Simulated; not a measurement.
# Mo3Se4: field gradients as cell or settings change, part 3 of 4

Aim: follow the field gradients at the nuclei of Mo3Se4 through further changes. The cell is a COD entry. Its positions were relaxed in an earlier run. Planned: ions relaxed at fixed cell; a check of dr2_threshold with grid with shift; functional r2SCAN at the relaxed positions; a check of algorithm with shift.

DFT, PBE, plane-wave PAW, default files, scalar-relativistic, frozen cores, as far as a step names no other. Earlier steps stand in the parts before.

### 4 Functional r2SCAN at the relaxed positions

input.yaml reads:

```yaml
crystal:
  lattice:
    - [4.7724994633, 2.7554038498, 3.73667]
    - [-4.7724994633, 2.7554038498, 3.73667]
    - [0.0, -5.5108076996, 3.73667]
  atoms:
    - { symbol: Mo, position: [0.2232559648, 0.4139637833, 0.5460400172] }
    - { symbol: Mo, position: [0.5460400172, 0.2232559648, 0.4139637833] }
    - { symbol: Mo, position: [0.4139637833, 0.5460400172, 0.2232559648] }
    - { symbol: Mo, position: [0.7767440352, 0.5860362167, 0.4539599828] }
    - { symbol: Mo, position: [0.4539599828, 0.7767440352, 0.5860362167] }
    - { symbol: Mo, position: [0.5860362167, 0.4539599828, 0.7767440352] }
    - { symbol: Se, position: [0.379542308, 0.1271124008, 0.7475322152] }
    - { symbol: Se, position: [0.7475322152, 0.379542308, 0.1271124008] }
    - { symbol: Se, position: [0.1271124008, 0.7475322152, 0.379542308] }
    - { symbol: Se, position: [0.620457692, 0.8728875992, 0.2524677848] }
    - { symbol: Se, position: [0.2524677848, 0.620457692, 0.8728875992] }
    - { symbol: Se, position: [0.8728875992, 0.2524677848, 0.620457692] }
    - { symbol: Se, position: [0.2137882949, 0.2137882949, 0.2137882949] }
    - { symbol: Se, position: [0.7862117051, 0.7862117051, 0.7862117051] }
kpoints:
  mp_grid: { grid: [6, 6, 6] }
scf:
  occupations: { method: fermi_dirac, width: 0.05 }
hamiltonian:
  xc: r2scan
  pseudopotentials: { kind: paw, frozen_core: stored }
output:
  forces: true
  stress: true
  populations: true
  efg: { quadrupole_moments_barn: { Mo: -0.022 } }
  write_density: true
  write_potential: true
  elf: true
  volumetric_format: npy
```

The run is started by

```
> dft run input.yaml --threads 4 --pin off --max-ram 8192MiB --backend cpu --events-out ev --progress --plain --runs-dir out
```

What it wrote:

```text
Warning: RAYON_NUM_THREADS=4 ignored (pool sized by the plan → 4); use --threads N
Mo: output.efg is read without spin–orbit coupling, which moves field gradients at and beside such atoms by some per cent and up to a factor of two; PAW files take it under magnetization.noncollinear and magnetization.spin_orbit
Engine: dft, x86_64-unknown-linux-gnu
Pseudopotentials: kind: paw
Pseudopotential: Mo, paw, valence charge 14, recommended cutoff 500 eV (meta_gga), Mo.paw
Pseudopotential: Se, paw, valence charge 16, recommended cutoff 500 eV (meta_gga), Se.paw
Functional definition: r2SCAN
  parameter k0 = 0.174
  parameter k1 = 0.065
  parameter a1 = 4.9479
  exchange = r2scan_x(k0 = k0, k1 = k1, a1 = a1)
  correlation = r2scan_c
Crystal: 14 atoms, lattice volume = 294.827 Å³
Basis set: ecut = 500 eV, 7489 PW (Γ), exchange–correlation on 200×200×200 points (64 copies of the dense FFT grid, shifted against one another)
Bands: 128, of which v1, the nominal top of the filled ones, is band 106 counted from 1 (105 counted from 0)
Symmetry: 6 space group operations
Space group: R-3 (ITA 148), of the structure as read, at distance tolerance 6.7e-5 Å
k-points: 40 of 216
Non-local potential: Mo, projectors of the file, l = 0: 3, l = 1: 2, l = 2: 2, l = 3: 1
Non-local potential: Se, projectors of the file, l = 0: 2, l = 1: 2, l = 2: 3, l = 3: 1
PAW form: soft (Blöchl's): semilocal exchange-correlation on the pseudo side does not see the compensation charge
PAW frozen core: Mo, as the file was generated: the input asks for it (`frozen_core: stored`)
PAW frozen core: Se, as the file was generated: the input asks for it (`frozen_core: stored`)
PAW one-centre angular grid: Mo, 590 points (default); XC on 160 Gauss nodes
PAW one-centre angular grid: Se, 590 points (default); XC on 160 Gauss nodes
Initial density: superposition of atomic densities (neutral atoms: chi_scale 0, normalization atom), corrected by the library's trained network
Initial wavefunctions: pseudopotential atomic-orbital guess
Functional: x = r2scan, c = r2scan; τ floored in thin density (d = 2e-4 eV/Å³)
SCF iter   1: F=—  HF=-73638.924777 eV  |F-HF|=—  |Δ(HF+E_count)|=         —  Δρ=1.05e-2  dr2=6.30e-1  dr2_τ=1.78e-1  ethr=1.77e-3  ⟨swp⟩=6.0  Hψ=17142  notcnv=0  defer=370
preconditioner: auto → LDOS  [metal: Δε(μ)=0.028 eV  Ē_g=8.134 eV  σ=0.050 eV  W_gap=0.14  n_scr=80 (ndim 8)  ℏωp=19.8 eV  f_vac=0.091  D(μ)=9.98/eV (n_scr^D=80)  β→1.0]
SCF iter   2: F=—  HF=-73638.995468 eV  |F-HF|=—  |Δ(HF+E_count)|=   7.07e-2  Δρ=4.54e-3  dr2=5.61e-2  dr2_τ=2.95e-2  ethr=2.97e-4  ⟨swp⟩=2.0  Hψ=10251  notcnv=0  defer=549
SCF iter   3: F=—  HF=-73638.976537 eV  |F-HF|=—  |Δ(HF+E_count)|=   1.89e-2  Δρ=1.86e-3  dr2=1.73e-2  dr2_τ=4.60e-4  ethr=2.65e-5  ⟨swp⟩=2.0  Hψ=8902  notcnv=0  defer=549
SCF iter   4: F=—  HF=-73638.972765 eV  |F-HF|=—  |Δ(HF+E_count)|=   3.77e-3  Δρ=5.84e-4  dr2=2.50e-3  dr2_τ=5.37e-5  ethr=8.16e-6  ⟨swp⟩=2.1  Hψ=7023  notcnv=0  defer=549
SCF iter   5: F=—  HF=-73638.972447 eV  |F-HF|=—  |Δ(HF+E_count)|=   3.18e-4  Δρ=1.68e-4  dr2=8.20e-5  dr2_τ=5.42e-6  ethr=1.18e-6  ⟨swp⟩=2.3  Hψ=7102  notcnv=0  defer=549
SCF iter   6: F=—  HF=-73638.971570 eV  |F-HF|=—  |Δ(HF+E_count)|=   8.77e-4  Δρ=4.96e-5  dr2=4.65e-6  dr2_τ=5.87e-7  ethr=3.87e-8  ⟨swp⟩=2.0  Hψ=7196  notcnv=0  defer=549
SCF iter   7: F=—  HF=-73638.971572 eV  |F-HF|=—  |Δ(HF+E_count)|=   2.08e-6  Δρ=1.28e-5  dr2=4.45e-7  dr2_τ=4.17e-8  ethr=2.20e-9  ⟨swp⟩=2.0  Hψ=6990  notcnv=0  defer=549
SCF iter   8: F=-73638.971573 eV  HF=-73638.971573 eV  |F-HF|=5.62e-9  |Δ(HF+E_count)|=   5.52e-8  Δρ=3.42e-6  dr2=4.56e-8  dr2_τ=3.94e-9  ethr=4.72e-11  ⟨swp⟩=16.7  Hψ=42901  notcnv=0
SCF 1 converged in 8 iterations: F = -73638.971573 eV  dr2 = 4.56e-8
SCF converged after 8 iterations
Free energy (F): -73638.971573 eV
Harris-Foulkes:  -73638.971573 eV  (|F-HF|=5.62e-9)
Internal energy: -73638.886694 eV  (E = F + TS)
E sigma→0 (E₀):  -73638.929133 eV
Entropy (-TS):   -0.084879 eV (-6.063 meV/atom)
Fermi energy:    11.712311 eV
--- Per-component energies (eV) ---
  E_band       = -3874.917723
  E_kinetic    = 3600.744625
  E_local      = -28255.737031  (includes V_loc(G=0)·N_el)
  E_nonlocal   = -3919.418928
  E_hartree    = 13076.419312
  E_xc         = -1860.005476
  E_vxc        = -2386.485630  (∫ρ·V_xc dr)
  E_paw        = -34704.095395  (= ΣΔE_a)
  E_vpaw       = 790.077491  (= ΣTr[D̂ρ^β])
  E_aug_tail   = -0.001629  (compensation charges beyond the density's cutoff)
  E_vtau       = 143.047568  (kinetic-family band-sum trace: ∫τ·v_τ [+ j·A + Jᵃ·Aᵃ] dr)
  E_ewald      = -21576.792172
  E_smearing   = -0.084879  (= −TS)
  E_closure    = 0.000000  (closes the sum)
  Σ components = -73638.971573   (vs F -73638.971573, Δ=0.00e0)
--- Forces (eV/Å), atoms counted from 1 ---
  atom   1  Mo     0.23585360     0.25693685     0.09174113
  atom   2  Mo    -0.34044064     0.07578679     0.09174113
  atom   3  Mo     0.10458704    -0.33272364     0.09174113
  atom   4  Mo    -0.23585360    -0.25693685    -0.09174113
  atom   5  Mo     0.34044064    -0.07578679    -0.09174113
  atom   6  Mo    -0.10458704     0.33272364    -0.09174113
  atom   7  Se     0.02430498     0.12991229    -0.01579180
  atom   8  Se    -0.12465983    -0.04390741    -0.01579180
  atom   9  Se     0.10035485    -0.08600487    -0.01579180
  atom  10  Se    -0.02430498    -0.12991229     0.01579180
  atom  11  Se     0.12465983     0.04390741     0.01579180
  atom  12  Se    -0.10035485     0.08600487     0.01579180
  atom  13  Se     0.00000000     0.00000000     0.19215095
  atom  14  Se    -0.00000000    -0.00000000    -0.19215095
  max |Σ_I F_I| component: 2.78e-17 eV/Å
--- Stress (GPa, compression-positive) ---
        0.403147      -0.000000       0.000000
        0.000000       0.403147       0.000000
        0.000000       0.000000       0.585004
  P = ⅓ Tr σ = 0.4638 GPa (4.638 kbar)
--- PAW observables at the nuclei: V_zz in 10²¹ V/m², potentials from the cell's mean, atoms counted from 1 ---
  atom   1  Mo V_zz =    +3.384395   η = 0.5589   by run symmetry: allowed   C_q = -1.8004 MHz
            electrostatic potential = -6351.954668 V   contact ρ = none
  atom   2  Mo V_zz =    +3.384395   η = 0.5589   by run symmetry: allowed   C_q = -1.8004 MHz
            electrostatic potential = -6351.954668 V   contact ρ = none
  atom   3  Mo V_zz =    +3.384395   η = 0.5589   by run symmetry: allowed   C_q = -1.8004 MHz
            electrostatic potential = -6351.954668 V   contact ρ = none
  atom   4  Mo V_zz =    +3.384395   η = 0.5589   by run symmetry: allowed   C_q = -1.8004 MHz
            electrostatic potential = -6351.954668 V   contact ρ = none
  atom   5  Mo V_zz =    +3.384395   η = 0.5589   by run symmetry: allowed   C_q = -1.8004 MHz
            electrostatic potential = -6351.954668 V   contact ρ = none
  atom   6  Mo V_zz =    +3.384395   η = 0.5589   by run symmetry: allowed   C_q = -1.8004 MHz
            electrostatic potential = -6351.954668 V   contact ρ = none
  atom   7  Se V_zz =    -8.834557   η = 0.7366   by run symmetry: allowed
            electrostatic potential = -4714.249112 V   contact ρ = none
  atom   8  Se V_zz =    -8.834557   η = 0.7366   by run symmetry: allowed
            electrostatic potential = -4714.249112 V   contact ρ = none
  atom   9  Se V_zz =    -8.834557   η = 0.7366   by run symmetry: allowed
            electrostatic potential = -4714.249112 V   contact ρ = none
  atom  10  Se V_zz =    -8.834557   η = 0.7366   by run symmetry: allowed
            electrostatic potential = -4714.249112 V   contact ρ = none
  atom  11  Se V_zz =    -8.834557   η = 0.7366   by run symmetry: allowed
            electrostatic potential = -4714.249112 V   contact ρ = none
  atom  12  Se V_zz =    -8.834557   η = 0.7366   by run symmetry: allowed
            electrostatic potential = -4714.249112 V   contact ρ = none
  atom  13  Se V_zz =    -3.438076   η = 0.0000   by run symmetry: allowed
            electrostatic potential = -4714.696037 V   contact ρ = none
  atom  14  Se V_zz =    -3.438076   η = 0.0000   by run symmetry: allowed
            electrostatic potential = -4714.696037 V   contact ρ = none
--- Band table (eV; the first three rows and the last of 40) ---
  k-point 0: bands = ["-51.1197", "-51.0275", "-50.9775", "-50.9775", "-50.9425", "-50.9425", "-36.9926", "-36.9925", "-36.9925", "-36.9922", "-36.9917", "-36.9917", "-36.9898", "-36.9896", "-36.9896", "-36.9894", "-36.9894", "-36.9893", "-36.9619", "-36.9617", "-36.9617", "-36.9617", "-36.9617", "-36.9616", "-36.9360", "-36.9357", "-36.9357", "-36.9354", "-36.9354", "-36.9354", "-36.9317", "-36.9312", "-36.9312", "-36.9312", "-36.9311", "-36.9311", "-36.5165", "-36.5165", "-36.5164", "-36.5164", "-36.5110", "-36.5110", "-36.5110", "-36.5110", "-36.5081", "-36.5081", "-24.9028", "-24.7752", "-24.7171", "-24.7171", "-24.7109", "-24.6936", "-24.6936", "-24.3911", "-24.3911", "-24.2918", "-24.1980", "-24.1980", "-24.1818", "-24.1723", "-24.0367", "-24.0367", "-24.0132", "-24.0132", "-3.0689", "-1.9520", "-1.9520", "-1.7560", "-1.6651", "-1.6651", "-1.4425", "-1.0802", "5.8238", "5.8238", "6.3595", "6.3920", "6.3920", "6.6698", "7.1418", "7.1920", "7.2753", "7.2753", "7.7440", "7.7440", "7.8363", "8.1216", "8.1216", "8.3409", "8.4037", "8.4037", "8.9357", "9.1762", "9.7244", "9.7244", "9.7992", "9.7992", "10.0347", "10.0584", "10.0584", "10.6743", "10.6743", "10.7569", "10.9171", "11.5413", "11.6040", "11.6040", "12.3190", "12.3190", "13.3806", "13.5201", "13.5201", "13.8479", "13.8479", "14.2082", "14.2698", "14.5956", "14.5956", "14.6979", "14.6979", "15.2258", "15.4336", "15.6926", "15.6926", "15.7599", "15.7599", "16.9703", "17.0829", "18.1127"]
  k-point 1: bands = ["-51.1191", "-51.0282", "-50.9788", "-50.9775", "-50.9425", "-50.9412", "-36.9928", "-36.9926", "-36.9924", "-36.9921", "-36.9917", "-36.9917", "-36.9898", "-36.9896", "-36.9896", "-36.9894", "-36.9894", "-36.9893", "-36.9619", "-36.9618", "-36.9618", "-36.9617", "-36.9616", "-36.9615", "-36.9359", "-36.9357", "-36.9357", "-36.9354", "-36.9354", "-36.9353", "-36.9317", "-36.9313", "-36.9312", "-36.9312", "-36.9311", "-36.9311", "-36.5165", "-36.5164", "-36.5164", "-36.5164", "-36.5110", "-36.5110", "-36.5110", "-36.5110", "-36.5081", "-36.5081", "-24.9002", "-24.7770", "-24.7180", "-24.7175", "-24.7118", "-24.6934", "-24.6906", "-24.3933", "-24.3900", "-24.2939", "-24.1986", "-24.1980", "-24.1864", "-24.1658", "-24.0378", "-24.0371", "-24.0127", "-24.0121", "-3.0109", "-2.0274", "-1.9307", "-1.7854", "-1.6931", "-1.6556", "-1.4036", "-1.0983", "5.8204", "5.9090", "6.2887", "6.3754", "6.4870", "6.6372", "6.9595", "7.1371", "7.2254", "7.4644", "7.7134", "7.7772", "7.9683", "8.1197", "8.2013", "8.3650", "8.3938", "8.5231", "8.8340", "9.2487", "9.5572", "9.7078", "9.7794", "9.9194", "9.9825", "10.0489", "10.0954", "10.5636", "10.6934", "10.7767", "10.9061", "11.4898", "11.5887", "11.6319", "12.1918", "12.2656", "13.3137", "13.5052", "13.5389", "13.9774", "13.9928", "14.1724", "14.2298", "14.5222", "14.6325", "14.6893", "14.7539", "15.1592", "15.4619", "15.5181", "15.6292", "15.7510", "15.8615", "16.9359", "17.2076", "17.8878"]
  k-point 2: bands = ["-51.1180", "-51.0295", "-50.9810", "-50.9775", "-50.9425", "-50.9388", "-36.9929", "-36.9926", "-36.9924", "-36.9920", "-36.9918", "-36.9917", "-36.9897", "-36.9896", "-36.9896", "-36.9894", "-36.9894", "-36.9893", "-36.9620", "-36.9619", "-36.9618", "-36.9617", "-36.9615", "-36.9615", "-36.9359", "-36.9357", "-36.9356", "-36.9355", "-36.9354", "-36.9353", "-36.9316", "-36.9314", "-36.9312", "-36.9312", "-36.9311", "-36.9310", "-36.5165", "-36.5164", "-36.5164", "-36.5164", "-36.5110", "-36.5110", "-36.5110", "-36.5110", "-36.5081", "-36.5081", "-24.8950", "-24.7806", "-24.7188", "-24.7179", "-24.7135", "-24.6930", "-24.6866", "-24.3981", "-24.3881", "-24.2973", "-24.2000", "-24.1980", "-24.1906", "-24.1579", "-24.0393", "-24.0380", "-24.0114", "-24.0105", "-2.8539", "-2.2332", "-1.8810", "-1.8178", "-1.7191", "-1.6661", "-1.3338", "-1.1455", "5.8427", "5.9998", "6.2419", "6.3349", "6.4554", "6.7717", "6.8871", "7.0176", "7.2528", "7.5175", "7.6434", "7.8649", "8.0859", "8.1299", "8.2856", "8.3577", "8.5816", "8.7123", "8.8250", "9.2328", "9.4550", "9.5037", "9.7255", "9.8990", "9.9687", "10.0271", "10.2720", "10.4320", "10.6036", "10.7449", "10.9715", "11.3780", "11.5642", "11.6879", "12.0397", "12.0944", "13.2959", "13.4801", "13.6435", "14.0409", "14.1118", "14.1879", "14.2834", "14.4557", "14.6115", "14.6834", "14.7937", "15.0688", "15.2877", "15.4229", "15.5739", "15.7672", "15.8299", "16.8166", "17.6183", "17.8760"]
  k-point 39: bands = ["-51.1125", "-51.0346", "-50.9846", "-50.9846", "-50.9355", "-50.9355", "-36.9934", "-36.9921", "-36.9921", "-36.9919", "-36.9919", "-36.9917", "-36.9898", "-36.9898", "-36.9895", "-36.9895", "-36.9893", "-36.9893", "-36.9622", "-36.9619", "-36.9619", "-36.9615", "-36.9615", "-36.9612", "-36.9357", "-36.9357", "-36.9356", "-36.9355", "-36.9355", "-36.9353", "-36.9314", "-36.9314", "-36.9314", "-36.9314", "-36.9311", "-36.9309", "-36.5164", "-36.5164", "-36.5164", "-36.5164", "-36.5110", "-36.5110", "-36.5110", "-36.5110", "-36.5081", "-36.5081", "-24.8629", "-24.7871", "-24.7227", "-24.7227", "-24.7208", "-24.6903", "-24.6903", "-24.3965", "-24.3965", "-24.3242", "-24.2130", "-24.1830", "-24.1830", "-24.1328", "-24.0526", "-24.0526", "-24.0022", "-24.0022", "-2.0972", "-2.0460", "-2.0460", "-2.0141", "-1.8927", "-1.8927", "-1.4575", "-1.4552", "6.1283", "6.3123", "6.3123", "6.3813", "6.4187", "6.9249", "6.9249", "7.0103", "7.0103", "7.0884", "7.4100", "8.3242", "8.3242", "8.3836", "8.8283", "8.8283", "8.9001", "8.9001", "8.9832", "8.9832", "9.1203", "9.2755", "9.7173", "9.7173", "9.9011", "9.9011", "10.1111", "10.3974", "10.6485", "10.8991", "11.0356", "11.0356", "11.2305", "11.2305", "11.6632", "11.6632", "13.6416", "13.6416", "13.6614", "13.9602", "13.9602", "14.0442", "14.3330", "14.3330", "14.4341", "14.5739", "14.6341", "14.6341", "14.9247", "15.3108", "15.3108", "16.1837", "16.3535", "16.3535", "18.3993", "18.3993"]
--- Löwdin populations: 14 sites ---
  site symbol       q [e]
     0     Mo     13.6968
     1     Mo     13.6968
     2     Mo     13.6968
     3     Mo     13.6968
     4     Mo     13.6968
     5     Mo     13.6968
     6     Se     16.1149
     7     Se     16.1149
     8     Se     16.1149
     9     Se     16.1149
    10     Se     16.1149
    11     Se     16.1149
    12     Se     16.1612
    13     Se     16.1612
  spilling = 0.003808 (of n_electrons = 212.000000)
```

Run time: 44 s. Hardware: 4 threads of Intel Xeon Platinum 8488C (Sapphire Rapids), shared host; peak memory 2.6 GiB.

The run ends with no gap over 0.1 eV on the mesh, largest force 0.361 eV/Å, pressure 0.5 GPa.

Beside the values of step 2 (V_zz in 10²¹ V/m²):

```
site       atoms  V_zz, PBE, rigid cores  V_zz, r2SCAN, rigid cores  η, PBE, rigid cores  η, r2SCAN, rigid cores
  Mo  1, 2, 3, …                    3.37                       3.38                 0.57                    0.56
 Se7  7, 8, 9, …                   -8.45                      -8.83                 0.74                    0.74
Se13      13, 14                   -3.24                      -3.44                 0.00                    0.00
```

The sizes of the gradients above 0.15 moved by 5 % in the median, 6 % at the site that moves most (small gradients counted from 0.15; Se13, -3.24 to -3.44). The cutoff follows the datasets, from 420 to 500 eV. With rigid cores the core electrons don't respond to the crystal's field.

[end of part 3 of 4]
